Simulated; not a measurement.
# SiNi3Mo2: one candidate structure, part 3 of 3

Where does SiNi3Mo2 go from the start given, structure listed in a database for this formula (P6_3/mmc, No. 194)?

DFT PBE, scalar-relativistic, plane waves, PAW.

### 4 Full relaxation

input.yaml reads:

```yaml
crystal:
  lattice:
    - [4.7534604791, 0.0, 0.0]
    - [-2.3767302396, 4.1166175308, 0.0]
    - [0.0, 0.0, 7.532315027]
  atoms:
    - { symbol: Si, position: [0.0, 0.0, 0.0] }
    - { symbol: Si, position: [0.0, 0.0, 0.5] }
    - { symbol: Ni, position: [0.1694046155, 0.338809231, 0.75] }
    - { symbol: Ni, position: [0.661190769, 0.8305953845, 0.75] }
    - { symbol: Ni, position: [0.1694046155, 0.8305953845, 0.75] }
    - { symbol: Ni, position: [0.8305953845, 0.661190769, 0.25] }
    - { symbol: Ni, position: [0.338809231, 0.1694046155, 0.25] }
    - { symbol: Ni, position: [0.8305953845, 0.1694046155, 0.25] }
    - { symbol: Mo, position: [0.6666666667, 0.3333333333, 0.9350585051] }
    - { symbol: Mo, position: [0.3333333333, 0.6666666667, 0.0649414949] }
    - { symbol: Mo, position: [0.3333333333, 0.6666666667, 0.4350585051] }
    - { symbol: Mo, position: [0.6666666667, 0.3333333333, 0.5649414949] }
basis:
  ecutwfc: 420
kpoints:
  mp_grid: { grid: [12, 12, 6] }
hamiltonian:
  xc: pbe
scf:
  occupations: { method: gaussian, width: 0.1 }
output:
  forces: true
  stress: true
  eigenvalues: true
relax:
  adjacent_minimum: "off"
  f_tol: 0.01
  max_steps: 80
  cell: { stress_tol: 0.05 }
```

Command:

```bash
> dft run input.yaml --threads 1 --pin off --max-ram 2560MiB --backend cpu --events-out ev --progress --plain --runs-dir out
```

Output:

```text
Warning: RAYON_NUM_THREADS=1 ignored (pool sized by the plan → 1); use --threads N
Engine: dft, aarch64-unknown-linux-gnu
Pseudopotentials: kind: paw
Pseudopotential: Si, paw, valence charge 4, recommended cutoff 420 eV (normal), Si.paw
Pseudopotential: Ni, paw, valence charge 18, recommended cutoff 420 eV (normal), Ni.paw
Pseudopotential: Mo, paw, valence charge 14, recommended cutoff 420 eV (normal), Mo.paw
Functional definition: PBE
  parameter kappa = 0.804
  parameter beta = 0.06672455060314922
  exchange = pbe_x(kappa = kappa, mu = beta*pi^2/3)
  correlation = pbe_c(beta = beta)
Crystal: 12 atoms, lattice volume = 147.394 Å³
Basis set: ecut = 420 eV, 2863 PW (Γ), exchange–correlation on 64×64×108 points (8 copies of the dense FFT grid, shifted against one another)
Bands: 104, of which v1, the nominal top of the filled ones, is band 86 counted from 1 (85 counted from 0)
Symmetry: 24 space group operations
Space group: P63/mmc (ITA 194), of the structure as read, at distance tolerance 5.3e-5 Å
k-points: 76 of 864
Non-local potential: Si, projectors of the file, l = 0: 2, l = 1: 2, l = 2: 2
Non-local potential: Ni, projectors of the file, l = 0: 3, l = 1: 2, l = 2: 3, l = 3: 1
Non-local potential: Mo, projectors of the file, l = 0: 3, l = 1: 2, l = 2: 2, l = 3: 1
PAW form: soft (Blöchl's): semilocal exchange-correlation on the pseudo side does not see the compensation charge
PAW one-centre angular grid: Si, 110 points (default); XC on 64 Gauss nodes
PAW one-centre angular grid: Ni, 590 points (default); XC on 64 Gauss nodes
PAW one-centre angular grid: Mo, 590 points (default); XC on 64 Gauss nodes
Initial density: superposition of atomic densities (neutral atoms: chi_scale 0, normalization atom), corrected by the library's trained network
Initial wavefunctions: pseudopotential atomic-orbital guess
Functional: x = pbe(κ = 0.804, μ = 0.2195149727645171), c = pbe(β = 0.06672455060314922)
SCF iter   1: F=—  HF=-56138.150480 eV  |F-HF|=—  |Δ(HF+E_count)|=         —  Δρ=1.92e-2  dr2=3.68e-1  ethr=1.77e-3  ⟨swp⟩=5.2  Hψ=27748  notcnv=0  defer=78
preconditioner: auto → Kerker (q_TF=auto, 2.799 Å⁻¹)  [metal: Δε(μ)=0.002 eV  Ē_g=5.601 eV  σ=0.100 eV  W_gap=0.01  n_scr=54 (ndim 8)  ℏωp=29.3 eV  f_vac=0.000  D(μ)=12.94/eV (n_scr^D=146)]
SCF iter   2: F=—  HF=-56138.121757 eV  |F-HF|=—  |Δ(HF+E_count)|=   2.87e-2  Δρ=5.97e-3  dr2=4.75e-2  ethr=2.14e-4  ⟨swp⟩=2.0  Hψ=10269  notcnv=0  defer=271
SCF iter   3: F=—  HF=-56138.117777 eV  |F-HF|=—  |Δ(HF+E_count)|=   3.98e-3  Δρ=1.71e-3  dr2=5.32e-3  ethr=2.76e-5  ⟨swp⟩=1.6  Hψ=7462  notcnv=0  defer=271
SCF iter   4: F=—  HF=-56138.117312 eV  |F-HF|=—  |Δ(HF+E_count)|=   4.65e-4  Δρ=3.48e-4  dr2=1.07e-4  ethr=3.10e-6  ⟨swp⟩=2.2  Hψ=11080  notcnv=0  defer=271
SCF iter   5: F=—  HF=-56138.117328 eV  |F-HF|=—  |Δ(HF+E_count)|=   1.66e-5  Δρ=1.26e-4  dr2=2.44e-5  ethr=6.22e-8  ⟨swp⟩=2.0  Hψ=12143  notcnv=0  defer=271
SCF iter   6: F=—  HF=-56138.117306 eV  |F-HF|=—  |Δ(HF+E_count)|=   2.22e-5  Δρ=2.36e-5  dr2=1.03e-6  ethr=1.42e-8  ⟨swp⟩=2.0  Hψ=10448  notcnv=0  defer=271
SCF iter   7: F=—  HF=-56138.117306 eV  |F-HF|=—  |Δ(HF+E_count)|=   5.62e-8  Δρ=1.09e-5  dr2=1.60e-7  ethr=5.81e-11  ⟨swp⟩=9.7  Hψ=34840  notcnv=0
SCF iter   8: F=-56138.117306 eV  HF=-56138.117306 eV  |F-HF|=2.44e-9  |Δ(HF+E_count)|=   2.58e-8  Δρ=2.76e-6  dr2=5.23e-9  ethr=5.81e-11  ⟨swp⟩=4.1  Hψ=25189  notcnv=0
SCF 1 converged in 8 iterations: F = -56138.117306 eV  dr2 = 5.23e-9
relax step   1: F+E_penalty+E_count = -56138.11730632 eV  Δ(F+E_penalty+E_count) = +0.000e0 eV  max|allowed force component| = 1.984e-2 eV/Å  Δτ_max = 0.0000 Å  P = +0.004 GPa  Ω = 147.394 Å³  (8 SCF iters, dr2 threshold 1.00e-7 eV, accepted)
[... 14 lines left out ...]
relax step   2: F+E_penalty+E_count = -56138.11748123 eV  Δ(F+E_penalty+E_count) = -1.749e-4 eV  max|allowed force component| = 1.272e-2 eV/Å  Δτ_max = 0.0014 Å  P = +0.003 GPa  Ω = 147.389 Å³  energy of the carried Pulay correction = +1.484e-6 eV  (6 SCF iters, dr2 threshold 1.43e-7 eV, accepted)
[... 12 lines left out ...]
relax step   3: F+E_penalty+E_count = -56138.11750772 eV  Δ(F+E_penalty+E_count) = -2.649e-5 eV  max|allowed force component| = 2.247e-3 eV/Å  Δτ_max = 0.0003 Å  P = +0.005 GPa  Ω = 147.387 Å³  energy of the carried Pulay correction = +2.304e-6 eV  (6 SCF iters, dr2 threshold 1.39e-8 eV, accepted)
[... 18 lines left out ...]
relax step   4: F+E_penalty+E_count = -56138.11749744 eV  Δ(F+E_penalty+E_count) = +1.028e-5 eV  max|allowed force component| = 2.242e-3 eV/Å  Δτ_max = 0.0000 Å  P = +0.005 GPa  Ω = 147.387 Å³  stress off target by 5.81e-3 GPa  SCF on the basis re-selected at this cell (its energy is not comparable with the rows above)  (9 SCF iters)
basis re-selected at this cell: Δ(F+E_penalty+E_count) = +1.028e-5 eV, ΔP = +0.000 GPa vs the last step (what re-selecting the basis moved, of the pressure what is left beyond the Pulay correction that the steps carried, after the strain that the cell walked since its last selection, with what the two solves' SCF thresholds leave and, on support functions, any second-order correction that the steps lacked; it is no measure of the basis error at this ecutwfc). This SCF's stress stands 5.81e-3 GPa from its target on what of the cell is left free (relax.cell.stress_tol is 5.00e-2 GPa) and its largest allowed force component is 2.24e-3 eV/Å (relax.f_tol is 1.00e-2 eV/Å): within both
SCF converged after 9 iterations
Free energy (F): -56138.117497 eV
Harris-Foulkes:  -56138.117497 eV  (|F-HF|=2.18e-11)
Internal energy: -56138.049664 eV  (E = F + TS)
E sigma→0 (E₀):  -56138.083581 eV
Entropy (-TS):   -0.067834 eV (-5.653 meV/atom)
Fermi energy:    19.067251 eV
--- Per-component energies (eV) ---
  E_band       = -1856.333176
  E_kinetic    = 3548.983651
  E_local      = -27322.295542  (includes V_loc(G=0)·N_el)
  E_nonlocal   = 4410.628526
  E_hartree    = 11443.710683
  E_xc         = -1363.400888
  E_vxc        = -1679.626259  (∫ρ·V_xc dr)
  E_paw        = -23591.710788  (= ΣΔE_a)
  E_vpaw       = -3701.448134  (= ΣTr[D̂ρ^β])
  E_aug_tail   = 0.003217  (compensation charges beyond the density's cutoff)
  E_ewald      = -23263.968522
  E_smearing   = -0.067834  (= −TS)
  E_closure    = 0.000000  (closes the sum)
  Σ components = -56138.117497   (vs F -56138.117497, Δ=0.00e0)
--- Forces (eV/Å), atoms counted from 1 ---
  atom   1  Si     0.00000000    -0.00000000     0.00000000
  atom   2  Si     0.00000000    -0.00000000     0.00000000
  atom   3  Ni    -0.00000000     0.00224184     0.00000000
  atom   4  Ni    -0.00194149    -0.00112092     0.00000000
  atom   5  Ni     0.00194149    -0.00112092     0.00000000
  atom   6  Ni     0.00000000    -0.00224184     0.00000000
  atom   7  Ni     0.00194149     0.00112092     0.00000000
  atom   8  Ni    -0.00194149     0.00112092     0.00000000
  atom   9  Mo     0.00000000     0.00000000    -0.00037695
  atom  10  Mo    -0.00000000    -0.00000000     0.00037695
  atom  11  Mo    -0.00000000    -0.00000000    -0.00037695
  atom  12  Mo     0.00000000     0.00000000     0.00037695
  max |Σ_I F_I| component: 3.32e-18 eV/Å
--- Stress (GPa, compression-positive) ---
        0.005813       0.000000       0.000000
        0.000000       0.005813       0.000000
        0.000000       0.000000       0.003283
  P = ⅓ Tr σ = 0.0050 GPa (0.050 kbar)
--- Band table (eV; the first three rows and the last of 76) ---
  k-point 0: bands = ["-84.4484", "-84.4484", "-84.4166", "-84.4166", "-84.4166", "-84.4166", "-45.0564", "-45.0563", "-44.8786", "-44.8786", "-44.8785", "-44.8785", "-44.8176", "-44.8155", "-44.7864", "-44.7864", "-44.7863", "-44.7863", "-44.7420", "-44.7420", "-44.7420", "-44.7420", "-44.6960", "-44.6960", "-41.8090", "-41.7649", "-41.7296", "-41.6872", "-16.0235", "-16.0235", "-15.9820", "-15.9820", "-15.9620", "-15.9560", "-15.7247", "-15.7247", "-15.6817", "-15.6817", "-15.5849", "-15.5716", "8.2431", "9.8439", "11.6554", "13.4815", "13.4815", "14.2084", "14.5226", "14.7174", "14.7907", "14.8270", "14.8270", "14.8634", "14.8634", "15.1073", "15.8185", "15.9196", "15.9196", "16.0475", "16.0475", "16.1002", "16.1002", "16.3607", "16.3607", "16.7532", "16.7532", "16.8154", "17.2016", "17.4310", "17.5116", "17.5116", "17.5252", "17.5252", "17.6720", "17.6720", "17.7109", "17.7558", "17.7558", "17.7793", "17.8551", "17.8551", "18.2992", "18.2992", "18.9305", "18.9309", "19.1792", "19.1823", "19.1823", "19.1851", "19.1851", "20.3849", "20.7919", "20.7919", "20.7944", "21.3144", "21.3144", "21.8548", "21.8548", "23.3789", "23.4521", "24.0205", "24.0585", "24.0585", "24.5035", "24.5035"]
[... 3 lines left out ...]
--- Relaxed structure (3 steps of the walk, 3 accepted, 1 SCFs on fresh bases) ---
  F+E_penalty+E_count = -56138.11749744 eV   max|allowed force component| = 2.242e-3 eV/Å   (the final SCF, on the basis selected at the relaxed cell)
  cell:  # Å, volume = 147.3868 Å³
    - [4.751402006079209, 2.8855008581924364e-11, 0.0]
    - [-2.3757010030645938, 4.114834840842511, 0.0]
    - [0.0, 0.0, 7.5384882522485155]
  atoms:
    - { symbol: Si, position: [-6.123540535609036e-22, -2.7434592952687297e-22, -2.0991264472348616e-21] }
    - { symbol: Si, position: [-6.123540535609036e-22, -2.7434592952687297e-22, 0.5] }
    - { symbol: Ni, position: [0.16945534771699583, 0.33891069543399166, 0.7499999999999999] }
    - { symbol: Ni, position: [0.6610893045660083, 0.8305446522830043, 0.7499999999999999] }
    - { symbol: Ni, position: [0.16945534771699577, 0.8305446522830042, 0.7499999999999999] }
    - { symbol: Ni, position: [0.8305446522830043, 0.6610893045660083, 0.25] }
    - { symbol: Ni, position: [0.3389106954339916, 0.16945534771699583, 0.25] }
    - { symbol: Ni, position: [0.8305446522830041, 0.16945534771699583, 0.25] }
    - { symbol: Mo, position: [0.6666666666666667, 0.3333333333333333, 0.9352266535172262] }
    - { symbol: Mo, position: [0.3333333333333333, 0.6666666666666666, 0.06477334648277366] }
    - { symbol: Mo, position: [0.3333333333333333, 0.6666666666666666, 0.4352266535172262] }
    - { symbol: Mo, position: [0.6666666666666667, 0.3333333333333333, 0.5647733464827737] }
```

Run time: 4.8 min. Hardware: 1 thread of Arm Neoverse V2, shared host; peak memory 1 GiB.

Step by step:

| step | E - E(step 1) (eV/cell) | largest force component (eV/Å) | pressure (GPa) | volume (Å³) |
| --- | --- | --- | --- | --- |
| 1 | 0.0000 | 0.0198 | 0.00 | 147.39 |
| 2 | -0.0002 | 0.0127 | 0.00 | 147.39 |
| 3 | -0.0002 | 0.0022 | 0.00 | 147.39 |
| 4 | -0.0002 | 0.0022 | 0.00 | 147.39 |

Step 1 is the start. Step 4 repeats the geometry before it on a plane-wave basis chosen anew for that cell, so its energy need not be comparable with the rows above.

|  | before | after | change |
| --- | --- | --- | --- |
| a (Å) | 4.753 | 4.751 | 0.0 % |
| b (Å) | 4.753 | 4.751 | 0.0 % |
| c (Å) | 7.532 | 7.538 | +0.1 % |
| volume (Å³/atom) | 12.28 | 12.28 | 0.0 % |
| shortest distance (Å) | 2.338 | 2.336 | -0.1 % |
| space group (0.01 Å) | P6_3/mmc | P6_3/mmc | same |

The run keeps the 24 symmetry operations of the start, so it could not have lowered the symmetry.

### 5 Variant: mp_grid.grid [15, 15, 8], preconditioner kerker

input.yaml reads:

```yaml
crystal:
  lattice:
    - [4.7514020061, 0.0, 0.0]
    - [-2.3757010031, 4.1148348408, 0.0]
    - [0.0, 0.0, 7.5384882522]
  atoms:
    - { symbol: Si, position: [0.0, 0.0, 0.0] }
    - { symbol: Si, position: [0.0, 0.0, 0.5] }
    - { symbol: Ni, position: [0.1694553477, 0.3389106954, 0.75] }
    - { symbol: Ni, position: [0.6610893046, 0.8305446523, 0.75] }
    - { symbol: Ni, position: [0.1694553477, 0.8305446523, 0.75] }
    - { symbol: Ni, position: [0.8305446523, 0.6610893046, 0.25] }
    - { symbol: Ni, position: [0.3389106954, 0.1694553477, 0.25] }
    - { symbol: Ni, position: [0.8305446523, 0.1694553477, 0.25] }
    - { symbol: Mo, position: [0.6666666667, 0.3333333333, 0.9352266535] }
    - { symbol: Mo, position: [0.3333333333, 0.6666666667, 0.0647733465] }
    - { symbol: Mo, position: [0.3333333333, 0.6666666667, 0.4352266535] }
    - { symbol: Mo, position: [0.6666666667, 0.3333333333, 0.5647733465] }
basis:
  ecutwfc: 420
kpoints:
  mp_grid: { grid: [15, 15, 8] }
hamiltonian:
  xc: pbe
scf:
  occupations: { method: gaussian, width: 0.1 }
  mixing: { preconditioner: kerker }
output:
  forces: true
  eigenvalues: true
  stress: true
```

Command:

```bash
> dft run input.yaml --threads 1 --pin off --max-ram 2560MiB --backend cpu --events-out ev --progress --plain --runs-dir out
```

Output (excerpt; [...] marks lines left out):

```text
Warning: RAYON_NUM_THREADS=1 ignored (pool sized by the plan → 1); use --threads N
[...]
Pseudopotentials: kind: paw
Pseudopotential: Si, paw, valence charge 4, recommended cutoff 420 eV (normal), Si.paw
Pseudopotential: Ni, paw, valence charge 18, recommended cutoff 420 eV (normal), Ni.paw
Pseudopotential: Mo, paw, valence charge 14, recommended cutoff 420 eV (normal), Mo.paw
Functional definition: PBE
[...]
Crystal: 12 atoms, lattice volume = 147.387 Å³
[...]
  atom   5  Ni     0.00209792    -0.00121123     0.00000000
  atom   6  Ni     0.00000000    -0.00242247     0.00000000
  atom   7  Ni     0.00209792     0.00121123     0.00000000
  atom   8  Ni    -0.00209792     0.00121123     0.00000000
[...]
--- Stress (GPa, compression-positive) ---
        0.002930       0.000000       0.000000
        0.000000       0.002930       0.000000
        0.000000       0.000000       0.000163
  P = ⅓ Tr σ = 0.0020 GPa (0.020 kbar)
--- Band table (eV; the first three rows and the last of 135) ---
[...]
```

Wall time 2 min (1 thread of Arm Neoverse V2, shared host); peak memory 1.4 GiB.

| run | ending | energy change | pressure (GPa) | gap (eV) | force (eV/Å) | cycles | time |
| --- | --- | --- | --- | --- | --- | --- | --- |
| step 4 | converged | 0 | 0.0 | 0.00 | 0.00 | - | 4.8 min |
| variant | converged | -0.1 meV/atom | 0.0 | 0.00 | 0.00 | 9 | 2 min |

Changing the k-point mesh and mixing hardly moves the energy: -0.1 meV/atom.

### 6 Results

This closing draws on all 3 parts. Changes of volume or cell count from the first structure of part 1.

Formation energies count from the elements, computed with the same settings in runs not shown here.

| quantity | value |
| --- | --- |
| cell | a = 4.751 Å, b = 4.751 Å, c = 7.538 Å, α = 90.00°, β = 90.00°, γ = 120.00° |
| space group | P6_3/mmc (No. 194) |
| volume | 12.28 Å³/atom |
| gap on the mesh | none (metal) |
| formation energy from the elements | -0.337 eV/atom |

The space group stayed P6_3/mmc, and from the first guess the volume went from 12.04 to 12.28 Å³/atom. With -0.34 eV/atom it lies under the elements, which doesn't yet make it stable against other compounds of them. A spin-polarised run here lost its starting moments, which speaks against magnetism, though one start doesn't rule it out.
